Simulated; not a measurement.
# C3H4F2Si: single points with varied inputs

Aim: run C3H4F2Si under a spread of inputs, and see what each costs and gives.

Computed with an electronic-structure code, Gaussian basis. Level: the settings change from run to run.

## (1) The geometry

The geometry comes from an earlier relaxation with PBE0-D4 in a triple-zeta def2 set; it is a stationary point, not always the lowest conformer.

SMILES `C=C=C(F)[SiH2]F`, 10 atoms, charge 0, spin multiplicity 1.

Atoms are counted from 1 here; the program's logs count them from 0.

Bond lengths: C1–C2 1.299 Å, C1–H7 1.086 Å, C1–H8 1.086 Å, C2–C3 1.305 Å, C3–F4 1.357 Å, C3–Si5 1.861 Å, Si5–F6 1.598 Å, Si5–H9 1.481 Å, Si5–H10 1.478 Å. Angles: C2–C1–H7 121.3°, C2–C1–H8 121.2°, H7–C1–H8 117.5°, C1–C2–C3 176.0°, C2–C3–F4 120.6°, C2–C3–Si5 122.0°, F4–C3–Si5 117.4°, C3–Si5–F6 110.2°, C3–Si5–H9 110.2°, C3–Si5–H10 107.6°, F6–Si5–H9 107.1°, F6–Si5–H10 108.9°, H9–Si5–H10 112.7°.

Coordinates:

```mol
C3H4F2Si
  3D, bonds by distance, orders not assigned

 10  9  0  0  0  0  0  0  0  0999 V2000
   -1.1958   -1.6586    0.8239 C   0  0
   -0.1679   -0.9345    0.4993 C   0  0
    0.8075   -0.1449    0.1400 C   0  0
    2.0962   -0.4720    0.4123 F   0  0
    0.5047    1.4345   -0.7961 Si  0  0
    0.9062    2.6943    0.1010 F   0  0
   -1.5840   -2.4193    0.1534 H   0  0
   -1.6920   -1.5331    1.7816 H   0  0
    1.3485    1.4782   -2.0121 H   0  0
   -0.9404    1.5042   -1.1005 H   0  0
  1  2  8  0
  2  3  8  0
  3  4  8  0
  3  5  8  0
  5  6  8  0
  1  7  8  0
  1  8  8  0
  5  9  8  0
  5 10  8  0
M  END
```

## (2) r2SCAN/cc-pVDZ

in.yaml

```yaml
crystal:
  periodic: [false, false, false]
  atoms:
    - {symbol: C, position_ang: [-1.195783, -1.658607, 0.823925]}
    - {symbol: C, position_ang: [-0.167856, -0.934513, 0.499282]}
    - {symbol: C, position_ang: [0.807539, -0.144944, 0.139991]}
    - {symbol: F, position_ang: [2.096152, -0.472018, 0.412290]}
    - {symbol: Si, position_ang: [0.504661, 1.434482, -0.796115]}
    - {symbol: F, position_ang: [0.906225, 2.694313, 0.101036]}
    - {symbol: H, position_ang: [-1.583975, -2.419331, 0.153414]}
    - {symbol: H, position_ang: [-1.692019, -1.533083, 1.781582]}
    - {symbol: H, position_ang: [1.348539, 1.478185, -2.012089]}
    - {symbol: H, position_ang: [-0.940385, 1.504218, -1.100514]}
basis:
  gaussian: {orbitals: cc-pVDZ}
hamiltonian: {xc: {name: r2SCAN}}
output: {forces: true}
```

Started as:

```
$ dft run in.yaml --threads 4 --pin off --events-out ev --progress --plain --max-ram 10444MiB
```

The log of the run, cut to the lines that bear on the results:

```text
Functional definition: r2SCAN
  name "r2SCAN"
  cite "Furness, Kaplan, Ning, Perdew & Sun, J. Phys. Chem. Lett. 11, 8208 (2020) doi:10.1021/acs.jpclett.0c02405"
  cite "Furness, Kaplan, Ning, Perdew & Sun, J. Phys. Chem. Lett. 11, 9248 (2020) doi:10.1021/acs.jpclett.0c03077"
  parent r2scan
[...]
1282 factors; their error is unknown
[...]
mean field -16482.14088789 eV, -605.7075056335 hartree, gradient 1.8e-5 eV, S^2 0.000000; 0 other end points of the search recorded, 0 dependent functions left out
[...]
reference -16482.14089756 eV, -605.7075059889 hartree; 27, 27 occupied and 81, 81 virtual orbitals, 1282 factors
Total energy: -16482.14089756 eV, -605.7075059889 hartree
Atom 0 at    -1.195783    -1.658607     0.823925 Å, force    -0.361016    -0.262117     0.116037 eV/Å
Atom 1 at    -0.167856    -0.934513     0.499282 Å, force    -0.047210    -0.024692     0.023495 eV/Å
Atom 2 at     0.807539    -0.144944     0.139991 Å, force     0.150967     0.324261    -0.203097 eV/Å
Atom 3 at     2.096152    -0.472018     0.412290 Å, force     0.603978    -0.054269     0.072726 eV/Å
Atom 4 at     0.504661     1.434482    -0.796115 Å, force    -0.420491    -1.267906    -0.939128 eV/Å
Atom 5 at     0.906225     2.694313     0.101036 Å, force     0.478420     1.505795     1.046302 eV/Å
Atom 6 at    -1.583975    -2.419331     0.153414 Å, force    -0.149199    -0.261700    -0.207975 eV/Å
Atom 7 at    -1.692019    -1.533083     1.781582 Å, force    -0.184675     0.024960     0.315364 eV/Å
Atom 8 at     1.348539     1.478185    -2.012089 Å, force     0.143855     0.003353    -0.174370 eV/Å
Atom 9 at    -0.940385     1.504218    -1.100514 Å, force    -0.214629     0.012314    -0.049354 eV/Å
Dipole moment:    -0.420533    -0.273344    -0.120945 e Å
```

Wall time 2.3 s (4 threads of Arm Neoverse V1, shared host).

Largest force 1.895 eV/Å, dipole 2.48 D.

## (3) RPBE/def2-mTZVP

Edit in.yaml of step 2 so:

```diff
@@ -14,4 +14,4 @@
 basis:
-  gaussian: {orbitals: cc-pVDZ}
-hamiltonian: {xc: {name: r2SCAN}}
+  gaussian: {orbitals: def2-mTZVP}
+hamiltonian: {xc: {name: RPBE}}
 output: {forces: true}
```

Launched as before.

The log of the run, cut to the lines that bear on the results:

```text
Functional definition: RPBE
  name "RPBE"
  cite "Hammer, Hansen & Nørskov, Phys. Rev. B 59, 7413 (1999) doi:10.1103/PhysRevB.59.7413"
  cite "Perdew, Burke & Ernzerhof, Phys. Rev. Lett. 77, 3865 (1996) doi:10.1103/PhysRevLett.77.3865"
[...]
1228 factors; their error is unknown
[...]
mean field -16489.08683081 eV, -605.9627643280 hartree, gradient 7.8e-6 eV, S^2 0.000000; 0 other end points of the search recorded, 0 dependent functions left out
[...]
reference -16489.08687407 eV, -605.9627659176 hartree; 27, 27 occupied and 102, 102 virtual orbitals, 1228 factors
Total energy: -16489.08687407 eV, -605.9627659176 hartree
Atom 0 at    -1.195783    -1.658607     0.823925 Å, force    -0.431137    -0.319064     0.143410 eV/Å
Atom 1 at    -0.167856    -0.934513     0.499282 Å, force    -0.001161    -0.018775     0.010896 eV/Å
Atom 2 at     0.807539    -0.144944     0.139991 Å, force    -0.362413     0.317675    -0.225398 eV/Å
Atom 3 at     2.096152    -0.472018     0.412290 Å, force     1.223997    -0.249187     0.225274 eV/Å
Atom 4 at     0.504661     1.434482    -0.796115 Å, force    -0.244650    -0.482538    -0.632467 eV/Å
Atom 5 at     0.906225     2.694313     0.101036 Å, force     0.303331     1.003590     0.676889 eV/Å
Atom 6 at    -1.583975    -2.419331     0.153414 Å, force    -0.170973    -0.248235    -0.152387 eV/Å
Atom 7 at    -1.692019    -1.533083     1.781582 Å, force    -0.195770    -0.018072     0.272428 eV/Å
Atom 8 at     1.348539     1.478185    -2.012089 Å, force     0.128600    -0.004165    -0.230016 eV/Å
Atom 9 at    -0.940385     1.504218    -1.100514 Å, force    -0.249824     0.018771    -0.088630 eV/Å
Dipole moment:    -0.444310    -0.277056    -0.130915 e Å
```

Wall time 1.3 s (4 threads of Arm Neoverse V1, shared host).

Largest force 1.269 eV/Å, dipole 2.59 D.

## (4) B3LYP5/6-31G

Set apart from the defaults: charge -1, multiplicity 2, restricted open-shell orbitals.

Edit in.yaml of step 3 so:

```diff
@@ -14,4 +14,5 @@
 basis:
-  gaussian: {orbitals: def2-mTZVP}
-hamiltonian: {xc: {name: RPBE}}
-output: {forces: true}
+  gaussian: {orbitals: 6-31G}
+total_charge: -1
+magnetization: {spin_polarized: false, initial_magnetization: 1}
+hamiltonian: {xc: {name: B3LYP5}}
```

Same command.

The log of the run, cut to the lines that bear on the results:

```text
Functional definition: B3LYP5
  name "B3LYP5"
  cite "Stephens, Devlin, Chabalowski & Frisch, J. Phys. Chem. 98, 11623 (1994) doi:10.1021/j100096a001"
  cite "Becke, Phys. Rev. A 38, 3098 (1988) doi:10.1103/PhysRevA.38.3098"
  cite "Lee, Yang & Parr, Phys. Rev. B 37, 785 (1988) doi:10.1103/PhysRevB.37.785"
  cite "Vosko, Wilk & Nusair, Can. J. Phys. 58, 1200 (1980) doi:10.1139/p80-159"
[...]
799 factors; integrals over basis functions are off by at most 2.4e-4 eV
[...]
mean field -16476.64284726 eV, -605.5054563670 hartree, gradient 8.7e-6 eV, S^2 0.750000; 5 other end points of the search recorded, 0 dependent functions left out
reference -16476.64310463 eV, -605.5054658253 hartree; 28, 27 occupied and 38, 39 virtual orbitals, 799 factors
Total energy: -16476.64310463 eV, -605.5054658253 hartree
```

Run time: 3.7 s. Hardware: 4 threads of Arm Neoverse V1, shared host.

## (5) HSE06/def2-SVP

Set apart from the defaults: unrestricted orbitals, atoms shaken by 0.08 Å, D4 dispersion, high accuracy.

in.yaml

```yaml
crystal:
  periodic: [false, false, false]
  atoms:
    - {symbol: C, position_ang: [-1.043588, -1.700977, 0.923133]}
    - {symbol: C, position_ang: [-0.162843, -0.929862, 0.459537]}
    - {symbol: C, position_ang: [0.661218, -0.086171, 0.205531]}
    - {symbol: F, position_ang: [2.164477, -0.492346, 0.390865]}
    - {symbol: Si, position_ang: [0.563094, 1.455834, -0.771553]}
    - {symbol: F, position_ang: [0.956809, 2.669457, 0.096781]}
    - {symbol: H, position_ang: [-1.487933, -2.510486, 0.132028]}
    - {symbol: H, position_ang: [-1.658325, -1.488221, 1.773517]}
    - {symbol: H, position_ang: [1.381970, 1.522318, -1.971173]}
    - {symbol: H, position_ang: [-0.968595, 1.610883, -1.163280]}
basis:
  gaussian: {orbitals: def2-SVP}
magnetization: {spin_polarized: true, initial_magnetization: 0}
hamiltonian: {xc: {name: HSE06}, dispersion: d4}
accuracy: high
output: {forces: true}
```

Same command.

The log of the run, cut to the lines that bear on the results:

```text
Functional definition: HSE06
  name "HSE06"
  cite "Heyd, Scuseria & Ernzerhof, J. Chem. Phys. 118, 8207 (2003) doi:10.1063/1.1564060"
  cite "Krukau, Vydrov, Izmaylov & Scuseria, J. Chem. Phys. 125, 224106 (2006) doi:10.1063/1.2404663"
  cite "Heyd & Scuseria, J. Chem. Phys. 120, 7274 (2004) doi:10.1063/1.1668634"
  cite "Ernzerhof & Perdew, J. Chem. Phys. 109, 3313 (1998) doi:10.1063/1.476928"
  cite "Perdew, Burke & Ernzerhof, Phys. Rev. Lett. 77, 3865 (1996) doi:10.1103/PhysRevLett.77.3865"
  parent pbe
[...]
  # The whole range is PBE's own exchange, as in plane waves. The composition of these papers is wPBEh.
[...]
2403 factors; integrals over basis functions are off by at most 2.5e-8 eV
104 factors; integrals over basis functions are off by at most 2.5e-9 eV
[...]
Atom 0 at    -1.043588    -1.700977     0.923133 Å, force    -4.047613    -4.211990    -2.528191 eV/Å
Atom 1 at    -0.162843    -0.929862     0.459537 Å, force    -3.183683    -3.360386     1.912722 eV/Å
Atom 2 at     0.661218    -0.086171     0.205531 Å, force     9.742906     4.247253    -2.261813 eV/Å
Atom 3 at     2.164477    -0.492346     0.390865 Å, force    -3.276758     1.106081    -0.165514 eV/Å
Atom 4 at     0.563094     1.455834    -0.771553 Å, force    -2.832617    -1.426508    -2.021754 eV/Å
Atom 5 at     0.956809     2.669457     0.096781 Å, force     0.897932     2.600627     1.976727 eV/Å
Atom 6 at    -1.487933    -2.510486     0.132028 Å, force     1.001212     1.629899     2.142208 eV/Å
Atom 7 at    -1.658325    -1.488221     1.773517 Å, force    -0.089532    -0.103706     1.053111 eV/Å
Atom 8 at     1.381970     1.522318    -1.971173 Å, force     0.443876    -0.293606    -0.453932 eV/Å
Atom 9 at    -0.968595     1.610883    -1.163280 Å, force     1.344277    -0.187664     0.346436 eV/Å
Dipole moment:    -0.606369    -0.264638    -0.097314 e Å
```

Wall time 7 s (4 threads of Arm Neoverse V1, shared host); peak memory 0.68 GiB.

Largest force 10.866 eV/Å, dipole 3.21 D, ⟨S²⟩ 0.000.

## (6) B97/def2-mTZVP

in.yaml

```yaml
crystal:
  periodic: [false, false, false]
  atoms:
    - {symbol: C, position_ang: [-1.195783, -1.658607, 0.823925]}
    - {symbol: C, position_ang: [-0.167856, -0.934513, 0.499282]}
    - {symbol: C, position_ang: [0.807539, -0.144944, 0.139991]}
    - {symbol: F, position_ang: [2.096152, -0.472018, 0.412290]}
    - {symbol: Si, position_ang: [0.504661, 1.434482, -0.796115]}
    - {symbol: F, position_ang: [0.906225, 2.694313, 0.101036]}
    - {symbol: H, position_ang: [-1.583975, -2.419331, 0.153414]}
    - {symbol: H, position_ang: [-1.692019, -1.533083, 1.781582]}
    - {symbol: H, position_ang: [1.348539, 1.478185, -2.012089]}
    - {symbol: H, position_ang: [-0.940385, 1.504218, -1.100514]}
basis:
  gaussian: {orbitals: def2-mTZVP}
hamiltonian: {xc: {name: B97}}
```

Same command.

The log of the run, cut to the lines that bear on the results:

```text
Functional definition: B97
  name "B97"
  cite "Becke, J. Chem. Phys. 107, 8554 (1997) doi:10.1063/1.475007"
[...]
      + integral(e_c_pw_opposite_spin*poly(b97_u_opposite, cos0, cos1, cos2))
1237 factors; their error is unknown
[...]
mean field -16486.35586645 eV, -605.8624032388 hartree, gradient 6.8e-5 eV, S^2 0.000000; 0 other end points of the search recorded, 0 dependent functions left out
reference -16486.35589284 eV, -605.8624042084 hartree; 27, 27 occupied and 102, 102 virtual orbitals, 1237 factors
Total energy: -16486.35589284 eV, -605.8624042084 hartree
```

Run time: 2.6 s. Hardware: 4 threads of Arm Neoverse V1, shared host.

[end of part 1 of 2]
